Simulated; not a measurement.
# Ca3SiN: from a guess to a relaxed structure

Where does this trial cell of Ca3SiN go when cell and atoms are let free?

Computed with an electronic-structure code (DFT PBE, scalar-relativistic, plane waves, PAW, unless a step's input says otherwise).

## Step 1: The system as given

Symmetry: P4mm, No. 99, tetragonal system. The conventional cell has a = 4.162 Å, b = 4.162 Å, c = 5.591 Å, α = 90.00°, β = 90.00°, γ = 90.00°. Ca (site symmetry 2mm) has 2 N at 2.45 Å and 6 Ca at 2.87 to 2.94 Å and 4 Si at 3.46 to 3.51 Å as nearest neighbours. Around Ca (site symmetry 4mm) lie 1 N at 2.33 Å and 4 Ca at 2.87 Å and 4 Si at 3.06 Å. Si (site symmetry 4mm) is surrounded by 12 Ca at 3.06 to 3.51 Å. Around N (site symmetry 4mm) lie 5 Ca at 2.33 to 2.45 Å.

As a file:

```cif
data_structure
_symmetry_space_group_name_H-M 'P 1'
_symmetry_Int_Tables_number 1
_cell_length_a 4.1617
_cell_length_b 4.1617
_cell_length_c 5.5908
_cell_angle_alpha 90.000
_cell_angle_beta 90.000
_cell_angle_gamma 90.000
_cell_volume 96.83
loop_
_atom_site_label
_atom_site_type_symbol
_atom_site_fract_x
_atom_site_fract_y
_atom_site_fract_z
_atom_site_occupancy
Ca1 Ca 0.50000 0.00000 0.19571 1
Ca2 Ca 0.00000 0.50000 0.19571 1
Ca3 Ca 0.00000 0.00000 0.54937 1
Si1 Si 0.50000 0.50000 0.70145 1
N1 N 0.00000 0.00000 0.96596 1
```

Recipe of the guess: species swapped into a database cell of SmSiPt3 (P4mm, No. 99), with Si on the Sm sites, N on the Si sites and Ca on the Pt sites. The dimensions are guesses.

## Step 2: The guess as it stands, on a coarse mesh

Contents of input.yaml:

```yaml
crystal:
  lattice:
    - [4.16165596, 0.0, 0.0]
    - [0.0, 4.16165596, 0.0]
    - [0.0, 0.0, 5.59080622]
  atoms:
    - { symbol: Ca, position: [0.5, 0.0, 0.19570892] }
    - { symbol: Ca, position: [0.0, 0.5, 0.19570892] }
    - { symbol: Ca, position: [0.0, 0.0, 0.54937422] }
    - { symbol: Si, position: [0.5, 0.5, 0.70144808] }
    - { symbol: "N", position: [0.0, 0.0, 0.96595985] }
basis:
  ecutwfc: 420
kpoints:
  mp_grid: { grid: [4, 4, 4] }
hamiltonian:
  xc: pbe
scf:
  occupations: { method: gaussian, width: 0.1 }
  lower_state_search: "off"
output:
  forces: true
  stress: true
  eigenvalues: true
```

The run is started by

```bash
> dft run input.yaml --threads 1 --pin off --max-ram 2560MiB --backend cpu --events-out ev --progress --plain --runs-dir out
```

What it wrote, cut to the lines that bear on the results:

```text
[...]
SCF converged after 7 iterations
Free energy (F): -6468.160749 eV
[...]
E sigma→0 (E₀):  -6468.150684 eV
Entropy (-TS):   -0.020131 eV (-4.026 meV/atom)
Fermi energy:    8.786693 eV
[...]
--- Forces (eV/Å), atoms counted from 1 ---
  atom   1  Ca     0.00000000     0.00000000    -3.23163576
  atom   2  Ca    -0.00000000     0.00000000    -3.23163576
  atom   3  Ca     0.00000000     0.00000000     4.73957410
  atom   4  Si     0.00000000     0.00000000    -1.22957130
  atom   5  N      0.00000000     0.00000000     2.95311093
[...]
--- Stress (GPa, compression-positive) ---
       15.347541       0.000000       0.000000
        0.000000      15.347541       0.000000
        0.000000       0.000000     -10.284355
  P = ⅓ Tr σ = 6.8036 GPa (68.036 kbar)
--- Band table (eV; the first three rows and the last of 18) ---
  k-point 0: bands = ["-32.1904", "-31.8645", "-31.7277", "-13.6923", "-13.6923", "-13.4584", "-12.8939", "-12.8939", "-12.8746", "-12.6716", "-12.6078", "-12.6078", "-3.5468", "1.6596", "6.1010", "6.9917", "6.9917", "7.9164", "8.2509", "9.5311", "9.5969", "9.9651", "9.9651", "10.5430", "11.3689"]
[...]
```

Wall time 4 s (1 thread of Arm Neoverse V1, shared host); peak memory 0.3 GiB.

Read-out: pressure 6.8 GPa, largest force 4.74 eV/Å, gap on this mesh none (metal). A cheap, loose relaxation comes first.

## Step 3: Spin check on a coarse mesh

input.yaml, as its differences from that of step 2:

```diff
@@ -10,3 +10,3 @@
     - { symbol: Si, position: [0.5, 0.5, 0.70144808] }
-    - { symbol: "N", position: [0.0, 0.0, 0.96595985] }
+    - { symbol: "N", position: [0.0, 0.0, 0.96595985], spin: 1.0 }
 basis:
@@ -24 +24,4 @@
   eigenvalues: true
+  populations: true
+magnetization:
+  spin_polarized: true
```

The run is started by

```bash
> dft run input.yaml --threads 1 --pin off --max-ram 2560MiB --backend cpu --events-out ev --progress --plain --runs-dir out
```

What it wrote, cut to the lines that bear on the results:

```text
[...]
SCF converged after 19 iterations
Magnetization: -0.0000 μB (19.5000 up, 19.5000 down)
Absolute magnetization: 0.0000 μB (∫|ρ↑−ρ↓|, with the PAW one-centre terms)
Spin contamination: 0.0000 ħ² per cell (⟨S²⟩ above its minimum at these occupations)
[...]
        0.000000      15.347364       0.000000
        0.000000       0.000000     -10.284269
  P = ⅓ Tr σ = 6.8035 GPa (68.035 kbar)
--- Band table (eV; the first three rows and the last of 36) ---
[... band rows left out ...]
[...]
--- Löwdin populations: 5 sites ---
  site symbol       q [e]    m [muB]
     0     Ca      8.5831     0.0000
     1     Ca      8.5831     0.0000
     2     Ca      8.5032    -0.0000
     3     Si      5.2639    -0.0000
     4      N      6.4808     0.0000
  spilling = 0.040663 (of n_electrons = 39.000000)
```

Wall time 19 s (1 thread of Arm Neoverse V1, shared host); peak memory 0.34 GiB.

By site:

| atom | Löwdin electrons |
| --- | --- |
| Ca1 | 8.58 |
| Ca2 | 8.58 |
| Ca3 | 8.50 |
| Si4 | 5.26 |
| N5 | 6.48 |

The Löwdin counts miss 1.59 of the 39 electrons, which the atomic orbitals do not span, so they are no charges.

The same cell is solved with trial moments on N. The largest site moment that stays is 0.00 μB and the cell's total 0.00 μB. The workflow keeps spin only above 0.25 μB on a site, so the next run goes without spin.

[end of part 1 of 3]
